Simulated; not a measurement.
# P: a closer look at a trial structure

The task, for P: see whether it has a gap, which orbitals make up the states near it and how charge is shared, tighten the relaxation, compute its phonons and repeat the electronic structure at other levels of theory.

Program: an electronic-structure code. Level of theory: DFT PBE, scalar-relativistic, plane waves, PAW, unless a step names another level. These are calculated values, not measurements.

## Step 1: The structure to begin with

The structure is cubic, space group Pm-3m (No. 221). The conventional cell has a = 2.444 Å, b = 2.444 Å, c = 2.444 Å, α = 90.00°, β = 90.00°, γ = 90.00°. Around P (site symmetry m-3m) lie 6 P at 2.44 Å.

Structure file:

```cif
data_structure
_symmetry_space_group_name_H-M 'Pm-3m'
_symmetry_Int_Tables_number 221
_cell_length_a 2.4445
_cell_length_b 2.4445
_cell_length_c 2.4445
_cell_angle_alpha 90.000
_cell_angle_beta 90.000
_cell_angle_gamma 90.000
_cell_volume 14.61
loop_
_atom_site_label
_atom_site_type_symbol
_atom_site_symmetry_multiplicity
_atom_site_Wyckoff_symbol
_atom_site_fract_x
_atom_site_fract_y
_atom_site_fract_z
_atom_site_occupancy
P1 P 1 a 0.00000 0.00000 0.00000 1
```

The cell was relaxed beforehand at this level, from a database cell with other species swapped in; it needn't be the stable form of this composition. At a tolerance of 0.05 Å it has space group Pm-3m (No. 221); it has 14.61 Å³/atom, an uncorrected energy of +0.09 eV/atom over the standard state.

## Step 2: Electronic structure at the relaxed geometry

Contents of input.yaml:

```yaml
crystal:
  lattice:
    - [2.444487414, 0.0, 0.0]
    - [0.0, 2.444487414, 0.0]
    - [0.0, 0.0, 2.444487414]
  atoms:
    - { symbol: P, position: [0.0, 0.0, 0.0] }
basis:
  ecutwfc: 420
kpoints:
  mp_grid: { grid: [22, 22, 22] }
  band_path:
    path:
      - [[0.0, 0.0, 0.0], [0.0, 0.5, 0.0], [0.5, 0.5, 0.0], [0.0, 0.0, 0.0], [0.5, 0.5, 0.5], [0.0, 0.5, 0.0]]
      - [[0.5, 0.5, 0.5], [0.5, 0.5, 0.0]]
    npoints: 14
hamiltonian:
  xc: pbe
scf:
  occupations: { method: gaussian, width: 0.1 }
  n_extra_bands: 6
output:
  forces: true
  stress: true
  eigenvalues: true
  populations: true
  dos: { projected: true, de: 0.02, nscf_kmesh: { grid: [27, 27, 27] } }
  bader: true
  write_density: true
  write_potential: true
  elf: true
  volumetric_format: npy
```

The run is started by

```console
> dft run input.yaml --threads 1 --pin off --max-ram 2560MiB --backend cpu --events-out ev --progress --plain --runs-dir out
```

The log of the run (excerpt; [...] marks lines left out):

```text
Warning: RAYON_NUM_THREADS=1 ignored (pool sized by the plan → 1); use --threads N
scf.n_extra_bands = 6 over 3 filled bands (N_el = 5.0): the run solves 9 bands
[...]
Pseudopotentials: kind: paw
Pseudopotential: P, paw, valence charge 5, recommended cutoff 420 eV (normal), P.paw
Functional definition: PBE
[...]
Crystal: 1 atoms, lattice volume = 14.607 Å³
Basis set: ecut = 420 eV, 257 PW (Γ), exchange–correlation on 36×36×36 points (8 copies of the dense FFT grid, shifted against one another)
Bands: 9, of which v1, the nominal top of the filled ones, is band 3 counted from 1 (2 counted from 0)
Symmetry: 48 space group operations
Space group: Pm-3m (ITA 221), of the structure as read, at distance tolerance 2.4e-5 Å
k-points: 364 of 10648
[...]
SCF iter   1: F=—  HF=-755.585257 eV  |F-HF|=—  |Δ(HF+E_count)|=         —  Δρ=2.09e-3  dr2=4.37e-4  ethr=1.77e-3  ⟨swp⟩=6.3  Hψ=27424  notcnv=0  defer=108
[...]
SCF iter   6: F=-755.585325 eV  HF=-755.585325 eV  |F-HF|=1.63e-11  |Δ(HF+E_count)|=  4.59e-11  Δρ=3.97e-7  dr2=2.73e-11  ethr=9.58e-12  ⟨swp⟩=8.2  Hψ=20067  notcnv=0
[...]
NSCF: frozen V_eff on 86 k-points
NSCF: frozen V_eff on 560 k-points
SCF converged after 6 iterations
Free energy (F): -755.585325 eV
[...]
E sigma→0 (E₀):  -755.584733 eV
Entropy (-TS):   -0.001184 eV (-1.184 meV/atom)
Fermi energy:    10.931853 eV
[...]
--- Forces (eV/Å), atoms counted from 1 ---
  atom   1  P      0.00000000    -0.00000000     0.00000000
[...]
--- Stress (GPa, compression-positive) ---
       -0.000620       0.000000       0.000000
        0.000000      -0.000620       0.000000
        0.000000       0.000000      -0.000620
  P = ⅓ Tr σ = -0.0006 GPa (-0.006 kbar)
--- Band table (eV; the first three rows and the last of 364) ---
  k-point 0: bands = ["-5.4975", "15.9721", "15.9721", "15.9721", "17.7006", "17.7006", "25.2091", "34.4765", "34.4765"]
[...]
--- Löwdin populations: 1 site ---
  site symbol       q [e]
     0      P      4.9181
  spilling = 0.016375 (of n_electrons = 5.000000)
--- Bader charges: 1 site ---
  site symbol  charge [e]  shift [e]
     0      P      0.0000     0.0000
  estimated error of the sums over rays = 6.4e-7 e
```

It took 8.4 s on 1 thread of Arm Neoverse V2, shared host; peak memory 0.31 GiB.

Per atom:

| atom | Löwdin electrons | Bader charge (e) | Bader volume (Å³) |
| --- | --- | --- | --- |
| P1 | 4.92 | +0.00 | 14.6 |

bands.tsv at the labelled points (eV, zero at the Fermi level; the bands nearest the Fermi level):

```
point  band 1  band 2  band 3  band 4  band 5  band 6  band 7
    Γ  -16.43    5.04    5.04    5.04    6.77    6.77   14.28
    X  -12.12   -8.60    7.85    7.85    9.26   14.17   14.17
    M   -7.46   -5.22   -5.22    1.04   10.44   16.57   16.57
    Γ  -16.43    5.04    5.04    5.04    6.77    6.77   14.28
    R   -2.14   -2.14   -2.14   -1.66    4.70    4.70    4.70
    X  -12.12   -8.60    7.85    7.85    9.26   14.17   14.17
    R   -2.14   -2.14   -2.14   -1.66    4.70    4.70    4.70
    M   -7.46   -5.22   -5.22    1.04   10.44   16.57   16.57
```

States per cell in windows of 1 eV, from dos.tsv and pdos.tsv (zero at the Fermi level):

```
from  to  total  P 3s  P 3p
  -8  -7   0.28  0.08  0.20
  -7  -6   0.33  0.05  0.27
  -6  -5   0.44  0.05  0.39
  -5  -4   0.47  0.05  0.42
  -4  -3   0.45  0.05  0.39
  -3  -2   0.45  0.06  0.38
  -2  -1   0.41  0.06  0.34
  -1   0   0.34  0.05  0.27
   0   1   0.31  0.05  0.24
   1   2   0.39  0.07  0.24
   2   3   0.45  0.07  0.25
   3   4   0.50  0.06  0.26
   4   5   0.58  0.05  0.29
   5   6   0.62  0.03  0.33
```

A further 2 or so states lie below the table's range.

Density in a lattice plane of the grid's cell (edges 2.44 and 2.44 Å, at 0.000 of the third edge), which holds P.

Ten even steps from '0' (0.03 e/Å³) to '9' (0.73 e/Å³):
```
012468999876667899986421
223568998776667789986532
455788987665556678988755
778888876554445567888887
999988765443334456788999
999887654333333345678899
988776543322222334567788
877665433222222233456677
776654432221112223445667
766654332211111223345666
776654432221112223445667
877665433222222233456677
988776543322222334567788
999887654333333345678899
999988765443334456788999
778888876554445567888887
455788987665556678988755
223568998776667789986532
012468999876667899986421
001357999877777899975310
```
Columns run along the first of these edges and rows up along the second, over one cell in 24 and 20 even steps from the bottom left corner. Atoms in the plane (fractional): P at (0.00, 0.00).

ELF in the same plane.

Values, 12 rows by 12 columns:
```
0.02 0.03 0.26 0.70 0.83 0.79 0.76 0.79 0.83 0.70 0.26 0.03
0.19 0.26 0.51 0.73 0.76 0.71 0.67 0.71 0.76 0.73 0.51 0.26
0.68 0.70 0.73 0.73 0.66 0.55 0.50 0.55 0.66 0.73 0.73 0.70
0.85 0.83 0.76 0.66 0.51 0.37 0.31 0.37 0.51 0.66 0.76 0.83
0.82 0.79 0.71 0.55 0.37 0.22 0.17 0.22 0.37 0.55 0.71 0.79
0.79 0.76 0.67 0.50 0.31 0.17 0.13 0.17 0.31 0.50 0.67 0.76
0.82 0.79 0.71 0.55 0.37 0.22 0.17 0.22 0.37 0.55 0.71 0.79
0.85 0.83 0.76 0.66 0.51 0.37 0.31 0.37 0.51 0.66 0.76 0.83
0.68 0.70 0.73 0.73 0.66 0.55 0.50 0.55 0.66 0.73 0.73 0.70
0.19 0.26 0.51 0.73 0.76 0.71 0.67 0.71 0.76 0.73 0.51 0.26
0.02 0.03 0.26 0.70 0.83 0.79 0.76 0.79 0.83 0.70 0.26 0.03
0.00 0.02 0.19 0.68 0.85 0.82 0.79 0.82 0.85 0.68 0.19 0.02
```
Columns run along the first of these edges and rows up along the second, over one cell in 12 and 12 even steps from the bottom left corner. Atoms in the plane (fractional): P at (0.00, 0.00).

Both are smooth fields of the valence electrons: close to the nuclei they are not physical.

Maxima of ELF outside the ion cores: 0.86 in the shell around P, 0.8 Å from P.

## Step 3: Changing settings: mp_grid.grid [28, 28, 28]

Contents of input.yaml:

```yaml
crystal:
  lattice:
    - [2.444487414, 0.0, 0.0]
    - [0.0, 2.444487414, 0.0]
    - [0.0, 0.0, 2.444487414]
  atoms:
    - { symbol: P, position: [0.0, 0.0, 0.0] }
basis:
  ecutwfc: 420
kpoints:
  mp_grid: { grid: [28, 28, 28] }
hamiltonian:
  xc: pbe
scf:
  occupations: { method: gaussian, width: 0.1 }
output:
  forces: true
  eigenvalues: true
  stress: true
```

The run is started by

```console
> dft run input.yaml --threads 1 --pin off --max-ram 2560MiB --backend cpu --events-out ev --progress --plain --runs-dir out
```

The log of the run (excerpt; [...] marks lines left out):

```text
Warning: RAYON_NUM_THREADS=1 ignored (pool sized by the plan → 1); use --threads N
[...]
Pseudopotentials: kind: paw
Pseudopotential: P, paw, valence charge 5, recommended cutoff 420 eV (normal), P.paw
Functional definition: PBE
[...]
Crystal: 1 atoms, lattice volume = 14.607 Å³
Basis set: ecut = 420 eV, 257 PW (Γ), exchange–correlation on 36×36×36 points (8 copies of the dense FFT grid, shifted against one another)
Bands: 7, of which v1, the nominal top of the filled ones, is band 3 counted from 1 (2 counted from 0)
Symmetry: 48 space group operations
Space group: Pm-3m (ITA 221), of the structure as read, at distance tolerance 2.4e-5 Å
k-points: 680 of 21952
[...]
SCF iter   1: F=—  HF=-755.584764 eV  |F-HF|=—  |Δ(HF+E_count)|=         —  Δρ=2.16e-3  dr2=4.87e-4  ethr=1.77e-3  ⟨swp⟩=6.0  Hψ=44195  notcnv=0
[...]
SCF iter   6: F=-755.584792 eV  HF=-755.584792 eV  |F-HF|=2.73e-12  |Δ(HF+E_count)|=  7.04e-11  Δρ=1.70e-7  dr2=4.20e-12  ethr=1.59e-11  ⟨swp⟩=3.2  Hψ=24071  notcnv=0
[...]
SCF converged after 6 iterations
Free energy (F): -755.584792 eV
[...]
E sigma→0 (E₀):  -755.584144 eV
Entropy (-TS):   -0.001297 eV (-1.297 meV/atom)
Fermi energy:    10.939723 eV
[...]
--- Forces (eV/Å), atoms counted from 1 ---
  atom   1  P     -0.00000000    -0.00000000     0.00000000
[...]
--- Stress (GPa, compression-positive) ---
        0.206396      -0.000000       0.000000
       -0.000000       0.206396       0.000000
        0.000000       0.000000       0.206396
  P = ⅓ Tr σ = 0.2064 GPa (2.064 kbar)
--- Band table (eV; the first three rows and the last of 680) ---
  k-point 0: bands = ["-5.4967", "15.9731", "15.9731", "15.9731", "17.7014", "17.7014", "25.2092"]
[...]
```

It took 4.1 s on 1 thread of Arm Neoverse V2, shared host; peak memory 0.34 GiB.

| run | ending | energy change | pressure (GPa) | gap (eV) | force (eV/Å) | cycles | time |
| --- | --- | --- | --- | --- | --- | --- | --- |
| step 2 | converged | 0 | 0.0 | 0.00 | 0.00 | 6 | 8.4 s |
| variant | converged | +0.5 meV/atom | 0.2 | 0.00 | 0.00 | 6 | 4.1 s |

Changing the k-point mesh moves the energy by +0.5 meV/atom. The energy is not variational in the mesh, so the sign tells nothing.

## Step 4: A stricter relaxation, on the response runs' mesh and smearing

Contents of input.yaml:

```yaml
crystal:
  lattice:
    - [2.444487414, 0.0, 0.0]
    - [0.0, 2.444487414, 0.0]
    - [0.0, 0.0, 2.444487414]
  atoms:
    - { symbol: P, position: [0.0, 0.0, 0.0] }
basis:
  ecutwfc: 420
kpoints:
  mp_grid: { grid: [24, 24, 24] }
hamiltonian:
  xc: pbe
scf:
  occupations: { method: fermi_dirac, width: 0.15 }
output:
  forces: true
  stress: true
  eigenvalues: true
relax:
  adjacent_minimum: "off"
  f_tol: 0.001
  max_steps: 60
  cell: { stress_tol: 0.01 }
```

The run is started by

```console
> dft run input.yaml --threads 1 --pin off --max-ram 2560MiB --backend cpu --events-out ev --progress --plain --runs-dir out
```

The log of the run (excerpt; [...] marks lines left out):

```text
Warning: RAYON_NUM_THREADS=1 ignored (pool sized by the plan → 1); use --threads N
[...]
Pseudopotentials: kind: paw
Pseudopotential: P, paw, valence charge 5, recommended cutoff 420 eV (normal), P.paw
Functional definition: PBE
[...]
Crystal: 1 atoms, lattice volume = 14.607 Å³
Basis set: ecut = 420 eV, 257 PW (Γ), exchange–correlation on 36×36×36 points (8 copies of the dense FFT grid, shifted against one another)
Bands: 7, of which v1, the nominal top of the filled ones, is band 3 counted from 1 (2 counted from 0)
Symmetry: 48 space group operations
Space group: Pm-3m (ITA 221), of the structure as read, at distance tolerance 2.4e-5 Å
k-points: 455 of 13824
[...]
SCF iter   1: F=—  HF=-755.592323 eV  |F-HF|=—  |Δ(HF+E_count)|=         —  Δρ=2.16e-3  dr2=4.97e-4  ethr=1.77e-3  ⟨swp⟩=5.8  Hψ=29148  notcnv=0
[...]
Free energy (F): -755.592428 eV
[...]
E sigma→0 (E₀):  -755.579497 eV
Entropy (-TS):   -0.025862 eV (-25.862 meV/atom)
Fermi energy:    10.934551 eV
[...]
--- Forces (eV/Å), atoms counted from 1 ---
  atom   1  P     -0.00000000     0.00000000     0.00000000
[...]
--- Stress (GPa, compression-positive) ---
        0.002615      -0.000000       0.000000
       -0.000000       0.002615       0.000000
        0.000000       0.000000       0.002615
  P = ⅓ Tr σ = 0.0026 GPa (0.026 kbar)
--- Band table (eV; the first three rows and the last of 455) ---
  k-point 0: bands = ["-5.5144", "15.9033", "15.9033", "15.9033", "17.6546", "17.6546", "25.1179"]
[...]
--- Relaxed structure (3 steps of the walk, 3 accepted, 1 SCFs on fresh bases) ---
  F+E_penalty+E_count = -755.59242773 eV   max|allowed force component| = 0.000e0 eV/Å   (the final SCF, on the basis selected at the relaxed cell)
  cell:  # Å, volume = 14.6560 Å³
    - [2.4472105058240454, -4.81482486096809e-35, 0.0]
    - [-4.81482486096809e-35, 2.4472105058240454, 0.0]
    - [0.0, 0.0, 2.4472105058240454]
  atoms:
    - { symbol: P, position: [0.0, 0.0, 0.0] }
```

It took 13 s on 1 thread of Arm Neoverse V2, shared host; peak memory 0.34 GiB.

The steps of the relaxation:

| step | energy from step 1 (eV/cell) | largest force component (eV/Å) | pressure (GPa) | volume (Å³) |
| --- | --- | --- | --- | --- |
| 1 | 0.0000 | 0.0000 | 0.36 | 14.61 |
| 2 | 0.0000 | 0.0000 | 0.15 | 14.64 |
| 3 | 0.0000 | 0.0000 | 0.00 | 14.66 |
| 4 | -0.0001 | 0.0000 | 0.00 | 14.66 |

Step 1 is the start. Step 4 repeats the geometry before it on a plane-wave basis chosen anew for that cell, so its energy need not be comparable with the rows above.

|  | before | after | change |
| --- | --- | --- | --- |
| a (Å) | 2.444 | 2.447 | +0.1 % |
| b (Å) | 2.444 | 2.447 | +0.1 % |
| c (Å) | 2.444 | 2.447 | +0.1 % |
| volume (Å³/atom) | 14.61 | 14.66 | +0.3 % |
| shortest distance (Å) | 2.444 | 2.447 | +0.1 % |
| space group (0.01 Å) | Pm-3m | Pm-3m | same |

The run keeps the 48 symmetry operations of the start, so it could not have lowered the symmetry.

## Step 5: Changing settings: mp_grid.grid [19, 19, 19], pseudopotentials.kind paw, pseudopotentials.source jth, ecutwfc left out

Contents of input.yaml:

```yaml
crystal:
  lattice:
    - [2.4472105058, 0.0, 0.0]
    - [0.0, 2.4472105058, 0.0]
    - [0.0, 0.0, 2.4472105058]
  atoms:
    - { symbol: P, position: [0.0, 0.0, 0.0] }
kpoints:
  mp_grid: { grid: [19, 19, 19] }
hamiltonian:
  xc: pbe
  pseudopotentials: { kind: paw, source: jth }
scf:
  occupations: { method: fermi_dirac, width: 0.15 }
output:
  forces: true
  eigenvalues: true
  stress: true
```

The run is started by

```console
> dft run input.yaml --threads 1 --pin off --max-ram 2560MiB --backend cpu --events-out ev --progress --plain --runs-dir out
```

The log of the run (excerpt; [...] marks lines left out):

```text
Warning: <dir> the checks of this P dataset prove no rule for summing its radial tables, as where they were carried onto another mesh than they were made on, and Gregory's rule is taken, under which a leading mesh point left out moves its sums only by what lay on the interval it spanned. [...]
Warning: RAYON_NUM_THREADS=1 ignored (pool sized by the plan → 1); use --threads N
[...]
Pseudopotentials: kind: paw
Pseudopotential: P, paw, valence charge 5, recommended cutoff 840 eV (normal), P.paw
Functional definition: PBE
[...]
Crystal: 1 atoms, lattice volume = 14.656 Å³
Basis set: ecut = 840 eV, 799 PW (Γ), exchange–correlation on 48×48×48 points (8 copies of the dense FFT grid, shifted against one another)
Bands: 7, of which v1, the nominal top of the filled ones, is band 3 counted from 1 (2 counted from 0)
Symmetry: 48 space group operations
Space group: Pm-3m (ITA 221), of the structure as read, at distance tolerance 2.4e-5 Å
k-points: 220 of 6859
[...]
SCF iter   1: F=—  HF=-755.481523 eV  |F-HF|=—  |Δ(HF+E_count)|=         —  Δρ=2.86e-2  dr2=7.02e-2  ethr=3.10e-3  ⟨swp⟩=7.8  Hψ=18795  notcnv=0
[...]
SCF iter   6: F=-755.487806 eV  HF=-755.487806 eV  |F-HF|=1.27e-9  |Δ(HF+E_count)|=   9.95e-8  Δρ=4.60e-6  dr2=1.51e-9  ethr=2.00e-9  ⟨swp⟩=8.2  Hψ=9506  notcnv=0
[...]
SCF converged after 6 iterations
Free energy (F): -755.487806 eV
[...]
E sigma→0 (E₀):  -755.472583 eV
Entropy (-TS):   -0.030445 eV (-30.445 meV/atom)
Fermi energy:    10.933455 eV
[...]
--- Forces (eV/Å), atoms counted from 1 ---
  atom   1  P     -0.00000000     0.00000000    -0.00000000
[...]
--- Stress (GPa, compression-positive) ---
        0.302229      -0.000000       0.000000
       -0.000000       0.302229       0.000000
        0.000000       0.000000       0.302229
  P = ⅓ Tr σ = 0.3022 GPa (3.022 kbar)
--- Band table (eV; the first three rows and the last of 220) ---
  k-point 0: bands = ["-5.5423", "15.8827", "15.8827", "15.8827", "17.6336", "17.6336", "25.0915"]
[...]
```

It took 2.6 s on 1 thread of Arm Neoverse V2, shared host; peak memory 0.3 GiB.

| run | ending | energy change | pressure (GPa) | gap (eV) | force (eV/Å) | cycles | time |
| --- | --- | --- | --- | --- | --- | --- | --- |
| step 4 | converged | - | 0.0 | 0.00 | 0.00 | 16 | 13 s |
| variant | converged | not comparable | 0.3 | 0.00 | 0.00 | 6 | 2.6 s |

A change of potentials puts the total energy on another scale; pressure, gap, moments and forces, where computed, barely move.

## Step 6: Phonon dispersion

Contents of input.yaml:

```yaml
crystal:
  lattice:
    - [2.4472105058, 0.0, 0.0]
    - [0.0, 2.4472105058, 0.0]
    - [0.0, 0.0, 2.4472105058]
  atoms:
    - { symbol: P, position: [0.0, 0.0, 0.0] }
basis:
  ecutwfc: 420
kpoints:
  mp_grid: { grid: [24, 24, 24] }
hamiltonian:
  xc: pbe
scf:
  occupations: { method: fermi_dirac, width: 0.15 }
output:
  eigenvalues: true
phonons:
  method: dfpt
  eigenvectors: true
  qmesh: [4, 4, 4]
  temperatures: { t_max: 1000, t_step: 100 }
  qpath:
    path:
      - [[0.0, 0.0, 0.0], [0.0, 0.5, 0.0], [0.5, 0.5, 0.0], [0.0, 0.0, 0.0], [0.5, 0.5, 0.5], [0.0, 0.5, 0.0]]
      - [[0.5, 0.5, 0.5], [0.5, 0.5, 0.0]]
    npoints: 8
```

The run is started by

```console
> dft run input.yaml --threads 1 --pin off --max-ram 2560MiB --backend cpu --events-out ev --progress --plain --runs-dir out
```

The log of the run (excerpt; [...] marks lines left out):

```text
Warning: RAYON_NUM_THREADS=1 ignored (pool sized by the plan → 1); use --threads N
[...]
Pseudopotentials: kind: paw
Pseudopotential: P, paw, valence charge 5, recommended cutoff 420 eV (normal), P.paw
Functional definition: PBE
[...]
Crystal: 1 atoms, lattice volume = 14.656 Å³
Basis set: ecut = 420 eV, 257 PW (Γ), exchange–correlation on 36×36×36 points (8 copies of the dense FFT grid, shifted against one another)
Bands: 7, of which v1, the nominal top of the filled ones, is band 3 counted from 1 (2 counted from 0)
Symmetry: 48 space group operations
k-points: 455 of 13824
[...]
SCF iter   1: F=—  HF=-755.592379 eV  |F-HF|=—  |Δ(HF+E_count)|=         —  Δρ=2.14e-3  dr2=4.91e-4  ethr=1.77e-3  ⟨swp⟩=5.8  Hψ=29138  notcnv=0
[...]
SCF iter   6: F=-755.592428 eV  HF=-755.592428 eV  |F-HF|=1.93e-12  |Δ(HF+E_count)|=  3.55e-11  Δρ=1.35e-7  dr2=2.52e-12  ethr=1.00e-12  ⟨swp⟩=5.7  Hψ=19717  notcnv=0
[...]
NSCF: frozen V_eff on 455 k-points
[...]
WARN: eigensolver did not converge in 23 slots of this pass, the one above among them; of largest residual over every band (k=141): 1 band(s) unlocked (lowest unlocked band 6, counted from 0; max residual 1.59e-2 eV among the unlocked bands, 1.59e-2 eV over every band); of lowest unlocked [...]
  q = [0.2500, 0.2500, -0.5000] (star 12, 2 solved perturbations in 11388 linear systems a pass and spin channel, the states on 7488 of 13824 k-point pairs; hermiticity 6.21e-16, symmetrization 7.50e-15): 114.24 287.17 323.66
  q = [0.2500, -0.5000, -0.5000] (star 6, 2 solved perturbations in 6240 linear systems a pass and spin channel, the states on 4056 of 13824 k-point pairs; hermiticity 2.98e-15, symmetrization 7.51e-15): 101.87 101.87 316.15
  q = [-0.5000, -0.5000, -0.5000] (star 1, 1 solved perturbation on 1183 of 13824 k-point pairs; hermiticity 1.10e-15, symmetrization 3.74e-14): -238.22 -238.22 -238.22
  sum rule: each row above includes the acoustic sum rule's correction from the zone centre's row sums; it moved no ω² by more than (1.16 cm⁻¹)²
  mesh force constants: q→R imaginary residual 0.00e0; ASR residual 1.527e-4 → 0.000e0 eV/Å²; symmetrization residual 2.220e-15 eV/Å²
  interpolated dispersion: 50 rows × 3 modes
  density of states and harmonic sums: on the 28×28×28 q-mesh, interpolated from the force constants of a 4×4×4 supercell (no non-analytic term)
  largest difference from the sums on the solved wave vectors: F 3.89e-3 eV, S 5.45e-6 and C_V 2.20e-6 eV/K
[...]
```

It took 6.5 min on 1 thread of Arm Neoverse V2, shared host; peak memory 1.4 GiB.

Frequencies at the path's corners, from the force constants of the 4×4×4 mesh (cm⁻¹):

```
point     frequencies
    X     136 174 174
    M     196 196 244
    R  238i 238i 238i
```

Phonon density of states in bins of 20 cm⁻¹:

(bin centre (cm⁻¹), share of modes (%)): (-230, 0.1), (-210, 0.2), (-190, 0.2), (-170, 0.2), (-150, 0.3), (-130, 0.3), (-110, 0.2), (-90, 0.2), (-70, 0.2), (-50, 0.2), (-30, 0.2), (-10, 0.2), (10, 0.2), (30, 0.2), (50, 0.3), (70, 0.6), (90, 0.9), (110, 1.5), (130, 3.3), (150, 6.4), (170, 8.7), (190, 11.6), (210, 12.3), (230, 12.7), (250, 11.3), (270, 12.1), (290, 5.7), (310, 5.4), (330, 4.4)

With imaginary modes the harmonic sums leave part of the spectrum out, so they are not quoted.

[end of part 1 of 2]
